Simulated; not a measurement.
# Os: stress in a strained cell

Aim: deform Os (equal xx and yy strain of -1 %) and compute stress, forces and field gradients with LAPW, PAW and all-electron datasets made for the crystal.

Computed with an electronic-structure code (DFT PBEsol, scalar-relativistic, unless a step's input says otherwise).

## 1. The starting structure

It takes space group Fm-3m (No. 225, cubic). The conventional cell has a = 3.890 Å, b = 3.890 Å, c = 3.890 Å, α = 90.00°, β = 90.00°, γ = 90.00°. Os (site symmetry m-3m) is surrounded by 12 Os at 2.75 Å.

As a file:

```cif
data_structure
_symmetry_space_group_name_H-M 'P 1'
_symmetry_Int_Tables_number 1
_cell_length_a 2.7506
_cell_length_b 2.7506
_cell_length_c 2.7506
_cell_angle_alpha 60.000
_cell_angle_beta 60.000
_cell_angle_gamma 60.000
_cell_volume 14.72
loop_
_atom_site_label
_atom_site_type_symbol
_atom_site_fract_x
_atom_site_fract_y
_atom_site_fract_z
_atom_site_occupancy
Os1 Os 0.00000 0.00000 0.00000 1
```

## 2. After the deformation

Space group Fm-3m before, I4/mmm after.

## 3. LAPW, all electrons

File input.yaml:

```yaml
crystal:
  lattice:
    - [0.0, 1.92555, 1.945]
    - [1.92555, 0.0, 1.945]
    - [1.92555, 1.92555, 0.0]
  atoms:
    - { symbol: Os, position: [0.0, 0.0, 0.0] }
kpoints:
  mp_grid: { grid: [14, 14, 14] }
  band_path:
    path:
      - [0.0, 0.0, 0.0]
      - [0.0, 0.5, 0.5]
      - [0.25, 0.75, 0.5]
      - [0.0, 0.5, 0.0]
      - [0.0, 0.0, 0.0]
      - [0.5, 0.5, 0.0]
      - [0.3725125, 0.6274875, 0.0]
      - [-0.3725125, 0.3725125, 0.0]
      - [0.0, 0.0, 0.0]
    npoints: 5
scf:
  occupations: { method: fermi_dirac, width: 0.03 }
hamiltonian:
  xc: pbesol
  pseudopotentials: { kind: all_electron, lapw: { basis_error: 0.00025 } }
output:
  forces: true
  stress: true
  eigenvalues: true
```

Started as:

```sh
> dft run input.yaml --threads 1 --pin off --max-ram 3072MiB --backend cpu --events-out ev --progress --plain --runs-dir out
```

Standard output:

```text
LAPW: plane waves up to 9.263 Å⁻¹, error target 2.5e-4 eV per atom; small_component_spin mean_spin; Os in spheres of 1.362 Å, 46 of its electrons in bands, Dirac shells []
Engine: dft
Pseudopotentials: kind: all_electron
Pseudopotential: Os, LAPW, valence charge 46, Koelling and Harmon's equation, gaussian nucleus
Functional definition: PBEsol
  exchange = pbesol_x
  correlation = pbesol_c
Crystal: 1 atoms, lattice volume = 14.423 Å³
Basis set: ecut = 326.88895598654057 eV, 181 PW (Γ), exchange–correlation at level 2
Bands: 28, of which v1, the nominal top of the filled ones, is band 23 counted from 1 (22 counted from 0)
Symmetry: 16 space group operations
Space group: I4/mmm (ITA 139), of the structure as read, at distance tolerance 2.4e-5 Å
k-points: 244 of 2744
Non-local potential: Os, projectors of the file, none
Initial density: superposition of atomic densities (chi_scale 0.1, normalization cell)
Initial wavefunctions: plane waves of lowest kinetic energy (no species holds an atomic orbital)
Functional: x = pbesol(κ = 0.804, μ = 0.12345679012345678), c = pbesol(β = 0.046)
iter 1 solved again at ethr=9.20e-5 eV; its pass at ethr=1.00e-1 eV (dr2=4.23e-2 eV) is discarded
SCF iter   1: F=—  HF=-469292.452299 eV  |F-HF|=—  |Δ(HF+E_count)|=         —  Δρ=2.60e-2  dr2=4.26e-2  ethr=9.20e-5  ⟨swp⟩=3.0  Hψ=42539  notcnv=0
preconditioner: auto → Kerker (q_TF=auto, 3.310 Å⁻¹)  [metal: Δε(μ)=0.003 eV  Ē_g=43.483 eV  σ=0.030 eV  W_gap=0.02  n_scr=14 (ndim 8)  ℏωp=51.7 eV  f_vac=0.000  D(μ)=1.50/eV (n_scr^D=14)]
SCF iter   2: F=—  HF=-469292.284513 eV  |F-HF|=—  |Δ(HF+E_count)|=   1.68e-1  Δρ=1.01e-2  dr2=8.36e-3  ethr=9.20e-5  ⟨swp⟩=2.3  Hψ=21171  notcnv=0
SCF iter   3: F=—  HF=-469292.276967 eV  |F-HF|=—  |Δ(HF+E_count)|=         —  Δρ=6.99e-3  dr2=4.58e-3  ethr=1.82e-5  ⟨swp⟩=2.0  Hψ=19876  notcnv=0
the basis was enlarged: its passes take 515.4 KiB over the memory plan, 1 of 1 planned eigensolver slots
SCF iter   4: F=—  HF=-469292.276051 eV  |F-HF|=—  |Δ(HF+E_count)|=   9.16e-4  Δρ=4.02e-3  dr2=1.80e-3  ethr=9.95e-6  ⟨swp⟩=2.0  Hψ=19865  notcnv=0
SCF iter   5: F=—  HF=-469292.276119 eV  |F-HF|=—  |Δ(HF+E_count)|=   6.80e-5  Δρ=1.17e-3  dr2=1.85e-4  ethr=3.91e-6  ⟨swp⟩=2.0  Hψ=19712  notcnv=0
iter 6 solved again at ethr=1.58e-8 eV; its pass at ethr=4.02e-7 eV (dr2=7.26e-6 eV) is discarded
SCF iter   6: F=—  HF=-469292.276133 eV  |F-HF|=—  |Δ(HF+E_count)|=   1.39e-5  Δρ=2.53e-4  dr2=7.25e-6  ethr=1.58e-8  ⟨swp⟩=2.0  Hψ=33812  notcnv=0
SCF iter   7: F=—  HF=-469292.276132 eV  |F-HF|=—  |Δ(HF+E_count)|=   7.83e-7  Δρ=7.45e-5  dr2=7.72e-7  ethr=1.58e-8  ⟨swp⟩=2.0  Hψ=19876  notcnv=0
SCF iter   8: F=-469292.276132 eV  HF=-469292.276132 eV  |F-HF|=6.99e-8  |Δ(HF+E_count)|=   1.90e-7  Δρ=2.31e-5  dr2=6.66e-8  ethr=1.68e-9  ⟨swp⟩=2.0  Hψ=19876  notcnv=0
SCF 1 converged in 8 iterations: F = -469292.276132 eV  dr2 = 6.66e-8
NSCF: frozen V_eff on 41 k-points
SCF converged after 8 iterations
Free energy (F): -469292.276132 eV
Harris-Foulkes:  -469292.276132 eV  (|F-HF|=6.99e-8)
Internal energy: -469292.271707 eV  (E = F + TS)
E sigma→0 (E₀):  -469292.273920 eV
Entropy (-TS):   -0.004425 eV (-4.425 meV/atom)
Fermi energy:    31.256077 eV
--- Per-component energies (eV) ---
  E_band       = -5159.328805
  E_kinetic    = 529110.588027
  E_xc         = -9123.821164
  E_electrostatic = -989279.038570  (all electrons and nuclei)
  E_smearing   = -0.004425  (= −TS)
  E_closure    = 0.000000  (closes the sum)
  E_atoms      = -469280.465588  (free atoms, spherical and without spin; not in F)
  Σ components = -469292.276132   (vs F -469292.276132, Δ=0.00e0)
  Basis errors (estimates in eV, not in F): energy 5.7e-5 per atom: plane waves 4.6e-5 (2.4e-5 summed), levels above the bands 3.0e-269, relativity 7.2e-9, radial functions 1.0e-5, core shells 6.7e-9; eigenvalues (radial functions only) 3.3e-7; not estimated: angular momenta, meshes, grids; target (lapw.basis_error) 2.5e-4; muffin-tin radii Os 1.362 Å
--- Forces (eV/Å), atoms counted from 1 ---
  atom   1  Os     0.00000000     0.00000000    -0.00000000
  max |Σ_I F_I| component: 1.21e-30 eV/Å
--- Stress (GPa, compression-positive) ---
      -12.158350       0.000000      -0.000000
        0.000000     -12.158350      -0.000000
       -0.000000      -0.000000     -14.745278
  P = ⅓ Tr σ = -13.0207 GPa (-130.207 kbar)
--- Band table (eV; the first three rows and the last of 244) ---
  k-point 0: bands = ["-434.1250", "-434.1250", "-434.1205", "-235.9012", "-235.8996", "-235.8996", "-235.8884", "-235.8821", "-55.1283", "-15.6759", "-15.6526", "-15.6526", "-15.6482", "-15.6465", "-15.6435", "-15.6435", "-14.0301", "-14.0301", "-14.0299", "20.7048", "28.3312", "28.4732", "28.4732", "31.2692", "31.4510", "44.6605", "49.9794", "50.3070"]
  k-point 1: bands = ["-434.1250", "-434.1250", "-434.1205", "-235.9012", "-235.8996", "-235.8996", "-235.8884", "-235.8821", "-55.1239", "-15.6754", "-15.6527", "-15.6522", "-15.6479", "-15.6471", "-15.6442", "-15.6437", "-14.0810", "-14.0371", "-14.0365", "20.9375", "28.2679", "28.4992", "28.5766", "31.1986", "31.3714", "45.0852", "49.2129", "50.5004"]
  k-point 2: bands = ["-434.1250", "-434.1250", "-434.1205", "-235.9012", "-235.8996", "-235.8996", "-235.8884", "-235.8821", "-55.1118", "-15.6740", "-15.6529", "-15.6510", "-15.6490", "-15.6476", "-15.6457", "-15.6439", "-14.2223", "-14.0571", "-14.0545", "21.5917", "27.9617", "28.7192", "28.8190", "31.0920", "31.2332", "46.1279", "47.5811", "51.6435"]
  k-point 243: bands = ["-434.1250", "-434.1250", "-434.1205", "-235.9012", "-235.8996", "-235.8996", "-235.8884", "-235.8821", "-55.0142", "-15.6646", "-15.6622", "-15.6595", "-15.6595", "-15.6460", "-15.6452", "-15.6452", "-14.9437", "-14.3747", "-14.3747", "23.9706", "24.6923", "33.4077", "33.6497", "34.3345", "34.3345", "42.8973", "43.1791", "43.1791"]
```

Wall time 25 s (1 thread of Intel Xeon 6975P-C (Granite Rapids), shared host); peak memory 0.62 GiB.

Result: pressure -13.02 GPa; no gap.

## 4. Frozen-core PAW

File input.yaml:

```yaml
crystal:
  lattice:
    - [0.0, 1.92555, 1.945]
    - [1.92555, 0.0, 1.945]
    - [1.92555, 1.92555, 0.0]
  atoms:
    - { symbol: Os, position: [0.0, 0.0, 0.0] }
kpoints:
  mp_grid: { grid: [14, 14, 14] }
scf:
  occupations: { method: fermi_dirac, width: 0.03 }
hamiltonian:
  xc: pbesol
  pseudopotentials: { kind: paw }
output:
  forces: true
  stress: true
  eigenvalues: true
  efg: { contact_densities: true }
  write_density: true
  write_potential: true
  elf: true
  volumetric_format: npy
```

Started as:

```sh
> dft run input.yaml --threads 1 --pin off --max-ram 3072MiB --backend cpu --events-out ev --progress --plain --runs-dir out
```

Standard output:

```text
Os: output.efg is read without spin–orbit coupling, which moves field gradients at and beside such atoms by some per cent and up to a factor of two; PAW files take it under magnetization.noncollinear and magnetization.spin_orbit
Engine: dft
Pseudopotentials: kind: paw
Pseudopotential: Os, paw, valence charge 16, recommended cutoff 420 eV (normal)
Functional definition: PBEsol
  exchange = pbesol_x
  correlation = pbesol_c
Crystal: 1 atoms, lattice volume = 14.423 Å³
Basis set: ecut = 420 eV, 283 PW (Γ), exchange–correlation on 40×40×40 points (8 copies of the dense FFT grid, shifted against one another)
Bands: 12, of which v1, the nominal top of the filled ones, is band 8 counted from 1 (7 counted from 0)
Symmetry: 16 space group operations
Space group: I4/mmm (ITA 139), of the structure as read, at distance tolerance 2.4e-5 Å
k-points: 244 of 2744
Non-local potential: Os, projectors of the file, l = 0: 3, l = 1: 2, l = 2: 2, l = 3: 1
PAW form: soft (Blöchl's): semilocal exchange-correlation on the pseudo side does not see the compensation charge
PAW frozen core: Os, regenerated for the run's functional, and the local potential with it (the file was generated under x = pbe(κ = 0.804, μ = 0.2195149727645171), c = pbe(β = 0.06672455060314922))
PAW one-centre angular grid: Os, 590 points (default); XC on 64 Gauss nodes
Initial density: superposition of atomic densities (neutral atoms: chi_scale 0, normalization atom), corrected by the library's trained network
Initial wavefunctions: pseudopotential atomic-orbital guess
Functional: x = pbesol(κ = 0.804, μ = 0.12345679012345678), c = pbesol(β = 0.046)
SCF iter   1: F=—  HF=-11250.889060 eV  |F-HF|=—  |Δ(HF+E_count)|=         —  Δρ=7.46e-3  dr2=1.90e-3  ethr=1.77e-3  ⟨swp⟩=5.3  Hψ=15236  notcnv=0
preconditioner: auto → none  [metal: Δε(μ)=0.005 eV  Ē_g=11.722 eV  σ=0.030 eV  W_gap=0.04  n_scr=0 (ndim 8)  ℏωp=27.7 eV  f_vac=0.000  D(μ)=1.56/eV (n_scr^D=14)]
SCF iter   2: F=—  HF=-11250.888377 eV  |F-HF|=—  |Δ(HF+E_count)|=   6.83e-4  Δρ=3.45e-3  dr2=3.06e-4  ethr=1.19e-5  ⟨swp⟩=2.4  Hψ=5926  notcnv=0
SCF iter   3: F=—  HF=-11250.888501 eV  |F-HF|=—  |Δ(HF+E_count)|=   1.24e-4  Δρ=4.94e-4  dr2=5.83e-6  ethr=1.91e-6  ⟨swp⟩=1.0  Hψ=2897  notcnv=0
SCF iter   4: F=—  HF=-11250.888501 eV  |F-HF|=—  |Δ(HF+E_count)|=   2.85e-7  Δρ=5.66e-5  dr2=9.67e-8  ethr=3.64e-8  ⟨swp⟩=1.5  Hψ=3327  notcnv=0
iter 5 did not close the SCF: its close was put off for the readings that it lacked (scf_convergence_deferred on its scf_iter line)
SCF iter   5: F=-11250.888501 eV  HF=-11250.888501 eV  |F-HF|=5.72e-9  |Δ(HF+E_count)|=   8.79e-8  Δρ=1.17e-5  dr2=1.09e-8  ethr=6.04e-10  ⟨swp⟩=2.8  Hψ=4917  notcnv=0
SCF iter   6: F=-11250.888501 eV  HF=-11250.888501 eV  |F-HF|=2.18e-11  |Δ(HF+E_count)|=   2.36e-9  Δρ=1.20e-6  dr2=3.34e-11  ethr=6.80e-11  ⟨swp⟩=4.4  Hψ=14465  notcnv=0
SCF 1 converged in 6 iterations: F = -11250.888501 eV  dr2 = 3.34e-11
SCF converged after 6 iterations
Free energy (F): -11250.888501 eV
Harris-Foulkes:  -11250.888501 eV  (|F-HF|=2.18e-11)
Internal energy: -11250.884082 eV  (E = F + TS)
E sigma→0 (E₀):  -11250.886292 eV
Entropy (-TS):   -0.004419 eV (-4.419 meV/atom)
Fermi energy:    24.741381 eV
--- Per-component energies (eV) ---
  E_band       = -80.737668
  E_kinetic    = 560.883459
  E_local      = -815.468009  (includes V_loc(G=0)·N_el)
  E_nonlocal   = 1.104083
  E_hartree    = 333.858999
  E_xc         = -264.771506
  E_vxc        = -283.155363  (∫ρ·V_xc dr)
  E_paw        = -8879.744920  (= ΣΔE_a)
  E_vpaw       = -211.819816  (= ΣTr[D̂ρ^β])
  E_aug_tail   = -0.000092  (compensation charges beyond the density's cutoff)
  E_ewald      = -2186.994029
  E_core_change = 0.247933  (= ΣΔE_core)
  E_smearing   = -0.004419  (= −TS)
  E_closure    = -0.000000  (closes the sum)
  Σ components = -11250.888501   (vs F -11250.888501, Δ=0.00e0)
--- Forces (eV/Å), atoms counted from 1 ---
  atom   1  Os     0.00000000    -0.00000000     0.00000000
  max |Σ_I F_I| component: 1.97e-31 eV/Å
--- Stress (GPa, compression-positive) ---
      -12.177127       0.000000      -0.000000
        0.000000     -12.177127      -0.000000
       -0.000000      -0.000000     -14.766714
  P = ⅓ Tr σ = -13.0403 GPa (-130.403 kbar)
--- PAW observables at the nuclei: V_zz in 10²¹ V/m², potentials from the cell's mean, atoms counted from 1 ---
  atom   1  Os V_zz =    -0.106632   η = 0.0000   by run symmetry: allowed
            electrostatic potential = -15468.813400 V   contact ρ = 10298584.928765 e/Å³
--- Band table (eV; the first three rows and the last of 244) ---
  k-point 0: bands = ["-61.6398", "-20.5439", "-20.5439", "-20.5437", "14.1832", "21.8148", "21.9567", "21.9567", "24.7536", "24.9355", "38.1562", "43.4649"]
  k-point 1: bands = ["-61.6355", "-20.5949", "-20.5509", "-20.5504", "14.4163", "21.7517", "21.9829", "22.0602", "24.6832", "24.8559", "38.5800", "42.6978"]
  k-point 2: bands = ["-61.6233", "-20.7363", "-20.5709", "-20.5684", "15.0715", "21.4461", "22.2031", "22.3029", "24.5768", "24.7181", "39.6210", "41.0661"]
  k-point 243: bands = ["-61.5257", "-21.4614", "-20.8923", "-20.8923", "17.4549", "18.1764", "26.8914", "27.1349", "27.8192", "27.8192", "36.3711", "36.6568"]
```

Wall time 3.1 s (1 thread of Intel Xeon 6975P-C (Granite Rapids), shared host); peak memory 0.44 GiB.

This run gives: pressure -13.04 GPa; no gap; Vzz Os -0.11 (η = 0.00) (10²¹ V/m²).

The fields are shown in the conventional cell of this run's space group, carried over from its grid by interpolation.

Density in a lattice plane of the grid's cell (edges 2.72 and 3.89 Å, at 0.000 of the third edge), which holds Os.

Ten even steps from ' ' (0.19 e/Å³) to '@' (7.95 e/Å³):
```
@@@@%%**--..          ..--**%%@@
@@%%**==::..          ..::==**%%
++++==::..              ..::==++
::::....                  ....::
                                
                                
                                
                                
                                
                                
                                
                                
                                
                                
                                
::::....                  ....::
++++==::..              ..::==++
@@%%**==::..          ..::==**%%
@@@@%%**--..          ..--**%%@@
@@@@@@**==..          ..==**@@@@
```
Columns run along the first of these edges and rows up along the second, over one cell in 16 and 20 even steps from the bottom left corner. Atoms in the plane (fractional): Os at (0.00, 0.00).

ELF in the same plane.

Ten even steps from ' ' (0.18) to '@' (0.70):
```
==**%%@@##==::::--::::==##@@%%**
@@@@@@%%++--..::--::..--++%%@@@@
@@@@%%**--....::--::....--**%%@@
****==::....::------::....::==**
::::......::----------::......::
......::------------------::....
....::::------------------::::..
  ....::::--------------::::....
    ....::--------------::....  
      ..::----======----::..    
    ....::--------------::....  
  ....::::--------------::::....
....::::------------------::::..
......::------------------::....
::::......::----------::......::
****==::....::------::....::==**
@@@@%%**--....::--::....--**%%@@
@@@@@@%%++--..::--::..--++%%@@@@
==**%%@@##==::::--::::==##@@%%**
  --##@@%%++::::==::::++%%@@##--
```
Columns run along the first of these edges and rows up along the second, over one cell in 16 and 20 even steps from the bottom left corner. Atoms in the plane (fractional): Os at (0.00, 0.00).

Both are smooth fields of the valence electrons: close to the nuclei they are not physical.

(Continued in part 2 of 2.)
